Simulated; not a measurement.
**CH₅SSb: inputs that go wrong**

3 inputs were typed for CH₅SSb. Each is run as it stands; the log then has to tell whether the result can be used.

Computed with an electronic-structure code, Gaussian basis. Level: the settings change from run to run.

## 1. The relaxed structure

The structure was relaxed beforehand with PBE0-D4 in a triple-zeta def2 set. Sb takes a core potential in def2 sets; no spin-orbit term is included.

SMILES `[CH3][SbH][SH]`, 8 atoms, charge 0, spin multiplicity 1.

Atoms are counted from 1 here; the program's logs count them from 0.

Bond lengths: C1–Sb2 2.155 Å, C1–H4 1.090 Å, C1–H5 1.089 Å, C1–H6 1.092 Å, Sb2–S3 2.429 Å, Sb2–H7 1.715 Å, S3–H8 1.343 Å. Angles: Sb2–C1–H4 108.5°, Sb2–C1–H5 110.7°, Sb2–C1–H6 108.9°, H4–C1–H5 109.7°, H4–C1–H6 109.4°, H5–C1–H6 109.6°, C1–Sb2–S3 97.3°, C1–Sb2–H7 93.2°, S3–Sb2–H7 95.5°, Sb2–S3–H8 96.2°.

## 2. Input 1

in.yaml

```yaml
crystal:
  periodic: [false, false, false]
  atoms:
    - {symbol: C, position_ang: [-0.543969, 0.699087, -0.376442]}
    - {symbol: Sb, position_ang: [1.585708, 0.013974, -0.279931]}
    - {symbol: S, position_ang: [1.284865, -0.970553, 1.626207]}
    - {symbol: H, position_ang: [-0.984505, 1.493819, 0.380485]}
    - {symbol: H, position_ang: [-1.523052, -0.010408, -0.150894]}
    - {symbol: H, position_ang: [-1.184121, 0.914061, -1.163398]}
    - {symbol: H, position_ang: [0.945901, -1.374198, -1.176884]}
    - {symbol: H, position_ang: [0.368647, -1.526518, 1.433683]}
basis:
  gaussian: {orbitals: def2-TZVPD, fitting: {mean_field: cc-pVTZ-jkfit}}
total_charge: -1
magnetization: {spin_polarized: true, initial_magnetization: 5}
hamiltonian: {xc: {name: BHLYP}}
scf: {lower_state_search: off}
```

On the command line:

```console
> dft run in.yaml --threads 2 --pin off --events-out ev --progress --plain --max-ram 4352MiB
```

The log of the run:

```text
Functional definition: BHLYP
  name "BHLYP"
  cite "Becke, J. Chem. Phys. 98, 1372 (1993) doi:10.1063/1.464304"
  cite "Becke, Phys. Rev. A 38, 3098 (1988) doi:10.1103/PhysRevA.38.3098"
  cite "Lee, Yang & Parr, Phys. Rev. B 37, 785 (1988) doi:10.1103/PhysRevB.37.785"
  parameter a = 0.5
  exchange = (1 - a)*b88_x + a*exact_x
  correlation = lyp_c
these checks for a lower state are left out or cut short: stability, starts, cluster_reference, orbital_swaps, neighbouring_geometries, increment
Error: <dir> the basis set cc-pVTZ-JKFIT has no functions for Sb
```

Wall time 0.1 s (2 threads of Arm Neoverse V1, shared host).

What is wrong: Refused before any calculation. The fitting set named has no entry for an element of this molecule. Cure: leave the fitting key out, or name a set that covers all elements and suits the basis. The input also asks for charge -1 and multiplicity 6, not those of the species named; set them back first. Its coordinates are also moved off the relaxed structure.

## 3. Input 2

in.yaml

```yaml
crystal:
  periodic: [true, true, true]
  atoms:
    - {symbol: C, position_ang: [-0.672411, 0.820541, -0.386024]}
    - {symbol: Sb, position_ang: [1.319036, 0.231904, -0.399226]}
    - {symbol: S, position_ang: [1.328239, -0.894182, 1.721257]}
    - {symbol: H, position_ang: [-0.832828, 1.655931, 0.330654]}
    - {symbol: H, position_ang: [-1.370639, -0.047826, -0.108412]}
    - {symbol: H, position_ang: [-0.985222, 1.201684, -1.394141]}
    - {symbol: H, position_ang: [0.975303, -1.196406, -1.341440]}
    - {symbol: H, position_ang: [0.303156, -1.656991, 1.461024]}
basis:
  gaussian: {orbitals: def2-SVPD}
magnetization: {spin_polarized: true, initial_magnetization: 0}
hamiltonian: {xc: {name: B3LYP}, dispersion: d4}
output: {forces: true}
```

The command is unchanged.

The log of the run:

```text
Error: YAML parse error: error: line 2 column 3: crystal: missing field `lattice` (a structure is typed as `lattice` and `atoms`, a molecule's as `atoms` in Å alone, or read from a run's directory, `checkpoint`)
 --> <input>:2:3
  |
1 | crystal:
2 |   periodic: [true, true, true]
  |   ^ crystal: missing field `lattice` (a structure is typed as `lattice` and `atoms`, a molecule's as `atoms` in Å alone, or read from a run's directory, `checkpoint`)
3 |   atoms:
4 |     - {symbol: C, position_ang: [-0.672411, 0.820541, -0.386024]}
  |
```

Wall time 0.05 s (2 threads of Arm Neoverse V1, shared host).

**Diagnosis.** The program refused the input. The molecule is marked periodic without a cell. Its coordinates are also moved off the relaxed structure. Fix: set periodic to false, or give a lattice.

## 4. Input 3

in.yaml

```yaml
crystal:
  periodic: [false, false, false]
  atoms:
    - {symbol: C, position_ang: [-0.551145, 0.789488, -0.574430]}
    - {symbol: Sb, position_ang: [1.360320, -0.061322, -0.583491]}
    - {symbol: S, position_ang: [1.214627, -1.117117, 1.820701]}
    - {symbol: H, position_ang: [-0.863627, 1.542370, 0.390469]}
    - {symbol: H, position_ang: [-1.442801, -0.095639, 0.263572]}
    - {symbol: H, position_ang: [-0.846329, 1.135837, -1.452909]}
    - {symbol: H, position_ang: [1.029378, -0.817129, -1.252143]}
    - {symbol: H, position_ang: [0.348657, -1.539498, 1.496347]}
basis:
  gaussian: {orbitals: STO-3G}
magnetization: {spin_polarized: true, initial_magnetization: 2}
hamiltonian: {xc: {name: B97M-V}}
accuracy: high
charge: 1
output: {forces: true}
```

Same command.

The log of the run:

```text
Error: YAML parse error: error: line 17 column 1: unknown field `charge`, expected one of crystal, accuracy, basis, kpoints, hamiltonian, magnetization, projection, total_charge, correlation, batch, efield, external_charges, scf, relax, neb, saddle, md, ramp, phonons, dielectric, real_time, elastic, magnetic_configurations, gw, evaluate, workflow, output, checkpoint, execution
  --> <input>:17:1
   |
15 | hamiltonian: {xc: {name: B97M-V}}
16 | accuracy: high
17 | charge: 1
   | ^ unknown field `charge`, expected one of crystal, accuracy, basis, kpoints, hamiltonian, magnetization, projection, total_charge, correlation, batch, efield, external_charges, scf, relax, neb, saddle, md, ramp, phonons, dielectric, real_time, elastic, magnetic_configurations, gw, evaluate, workflow, output, checkpoint, execution
18 | output: {forces: true}
   |
```

It took 0.05 s on 2 threads of Arm Neoverse V1, shared host.

What is wrong: Refused before any calculation. The input holds a key that doesn't belong there. Its coordinates are also moved off the relaxed structure. Fix: remove the key, or spell it as the input reference has it, and set charge and spin to those of the species named.

## 5. How the tries ended

| input | level | ended | cause | time |
| --- | --- | --- | --- | --- |
| 1 | BHLYP/def2-TZVPD | refused | the fitting set named has no entry for an element of this molecule | 0.1 s |
| 2 | B3LYP/def2-SVPD | refused | the molecule is marked periodic without a cell | 0.05 s |
| 3 | B97M-V/STO-3G | refused | the input holds a key that doesn't belong there | 0.05 s |

3 refused. A refusal costs next to no computing time.
